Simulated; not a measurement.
# SrMoO4 (I4_1/a): relaxation of the ions in Python

Aim: a relaxation of the ions, for SrMoO4 (I4_1/a), run from a script.

All numbers are computed with an electronic-structure code, driven from Python. Level of theory: DFT PBEsol, plane waves, PAW.

### 1 The system

The structure is tetragonal, space group I4_1/a (No. 88). Conventional cell: a = 5.403 Å, b = 5.403 Å, c = 12.041 Å, α = 90.00°, β = 90.00°, γ = 90.00°. Sr (site symmetry -4) is surrounded by 8 O at 2.62 to 2.63 Å. Around Mo (site symmetry -4) lie 4 O at 1.73 Å. O (site symmetry 1) has 1 Mo at 1.73 Å in its first shell of neighbours.

No structure file is read: the coordinates are typed or built in the script.

### 2 The script

Contents of relax.py:

```python
# -*- coding: utf-8 -*-
'''Relax the ions of SrMoO4 at fixed cell.'''

import dft as az
from ase.data import atomic_numbers
import numpy as np
import spglib


def main():
    lattice = az.Lattice.of(
        (-2.70132, 2.70132, 6.02056),
        (2.70132, -2.70132, 6.02056),
        (2.70132, 2.70132, -6.02056),
    )
    sites = [
        ('Sr', (0.75, 0.25, 0.5)),
        ('Sr', (0.0, 0.0, 0.0)),
        ('Mo', (0.25, 0.75, 0.5)),
        ('Mo', (0.5, 0.5, 0.0)),
        ('O', (0.03489, 0.9031, 0.59539)),
        ('O', (0.6531, 0.55771, 0.36821)),
        ('O', (0.30771, 0.4395, 0.40461)),
        ('O', (0.1895, 0.28489, 0.63179)),
        ('O', (0.71511, 0.3469, 0.90461)),
        ('O', (0.0969, 0.69229, 0.13179)),
        ('O', (0.44229, 0.8105, 0.09539)),
        ('O', (0.5605, 0.96511, 0.86821)),
    ]
    cell = az.Crystal(lattice=lattice)
    for symbol, position in sites:
        cell = cell.atom(symbol, position)
    # a displaced start

    base = (
        cell.move(9, to=(0.0918, 0.7057, 0.13179)).calculation()
        .occupations('fixed')
        .kpoints(4, center='gamma')
        .basis(450)
        .functional('PBEsol')
        .relax(force_tolerance=0.005)
    )
    steps = []


    def collect(event):
        if event['event'] == 'relax_step':
            steps.append(event['data'])


    res = base.session().plan().execute(on_event=collect)
    r = res.report
    print('step   energy (eV)     max comp. (eV/A)  SCF')
    for s in steps:
        print(f'{s["step"]:4d} {s["lagrangian_ev"]:15.5f} {s["allowed_force_max_ev_ang"]:12.4f} {s["n_scf"]:5d}')

    first, last = steps[0], steps[-1]
    symbols = [site.symbol for site in res.lattice.sites]
    print(f'energy gained {first["lagrangian_ev"] - last["lagrangian_ev"]:.4f} eV in {len(steps) - 1} steps')

    fractions = [site.position_frac for site in res.lattice.sites]
    numbers = [atomic_numbers[s] for s in symbols]
    for tolerance in (1e-3, 1e-2, 1e-1):
        print(f'space group at {tolerance} A:', spglib.get_spacegroup((res.lattice.cell_ang, fractions, numbers), symprec=tolerance))

    print('atom   start x y z (A)              end x y z (A)')
    for symbol, a, b in zip(symbols, first['positions_ang'], last['positions_ang']):
        print(f'{symbol:3s}', ' '.join(f'{v:8.4f}' for v in a), '  ', ' '.join(f'{v:8.4f}' for v in b))

    print('%-22s %14.5f eV' % ('F = E - TS', r['free_energy_ev']))
    print('%-22s %14.5f eV' % ('E', r['internal_energy_ev']))
    print('%-22s %14.5f eV' % ('Harris-Foulkes', r['harris_foulkes_ev']))
    print('%-22s %14.5f eV' % ('Fermi level', r['fermi_energy_ev']))


if __name__ == '__main__':
    main()
```

### 3 Launch

Started as:

```
> python relax.py
```

Log:

```text
step   energy (eV)     max comp. (eV/A)  SCF
   1    -21276.64122       1.5713     8
   2    -21276.91258       0.2480     7
   3    -21276.94655       0.0111     7
   4    -21276.94655       0.0111     4
   5    -21276.94673       0.0006     7
energy gained 0.3055 eV in 4 steps
space group at 0.001 A: I4_1/a (88)
space group at 0.01 A: I4_1/a (88)
space group at 0.1 A: I4_1/a (88)
atom   start x y z (A)              end x y z (A)
Sr   -0.0000   2.7013   3.0103      0.0041   2.6972   3.0144
Sr    0.0000   0.0000   0.0000      0.0041  -0.0041   0.0042
Mo    2.7013  -0.0000   3.0103      2.7054  -0.0041   3.0145
Mo    0.0000   0.0000   6.0206      0.0042  -0.0042   6.0247
O     3.9537  -0.7370   2.0626      3.9893  -0.7442   2.0349
O     0.7370   1.2523   5.0729      0.7444   1.2796   5.0449
O     1.4490   0.7370   2.0626      1.4216   0.7361   2.0349
O     1.9643   1.4490  -0.9476      1.9654   1.4131  -0.9753
O     1.4490   3.4383   0.9476      1.4216   3.4374   0.9837
O     2.0143  -1.3023   4.0079      1.9653  -1.2882   3.9940
O     1.2523  -0.7370   6.9682      1.2881  -0.7442   7.0044
O     3.4383   1.2523   3.9579      3.4457   1.2796   3.9942
F = E - TS               -21276.94673 eV
E                        -21276.94673 eV
Harris-Foulkes           -21276.94673 eV
Fermi level                   6.19224 eV
```

Run time: 2.8 min. Hardware: 1 thread of Arm Neoverse V1, shared host; peak memory 0.67 GiB.

### 4 What the engine kept of the run

The report of the run holds:

```csv
item,value
SCF cycles in all,33
k-points solved,36
plane waves,3853
bands,60
valence electrons,96
free energy (eV),-21276.94673
Fermi level (eV),6.192
"lowest empty less highest filled level on the mesh, by band count (eV)",3.728
```

### 5 The relaxation, step by step

The steps of the relaxation:

```csv
step,E - E(step 1) (eV/cell),largest force component (eV/Å)
1,0.0000,1.5713
2,-0.2714,0.2480
3,-0.3053,0.0111
4,-0.3053,0.0111
5,-0.3055,0.0006
```

Step 1 is the start.

### 6 What came out

| quantity | value |
| --- | --- |
| free energy | -21276.9467 eV (-1773.0789 eV/atom) |
| moves of the relaxation | 3 |
| energy gained | 25.5 meV/atom |
| last largest force component | 0.0006 eV/Å |

**Reading.** The relaxation took 3 moves; the largest shift is 0.053 Å. Within 0.02 Å the atoms end in space group I4_1/a, from P1 at the start. Reading the output:
- The run is spin-unpolarised.
- Under fixed occupations the level called the Fermi level is the highest filled one on the SCF mesh; off the mesh a filled band can lie a little above it.
- Only differences from the Fermi energy are physical; the zero of the scale is a convention.
- Energies along a relaxation are free energies. A last row that repeats the one before re-solves the same geometry more tightly.
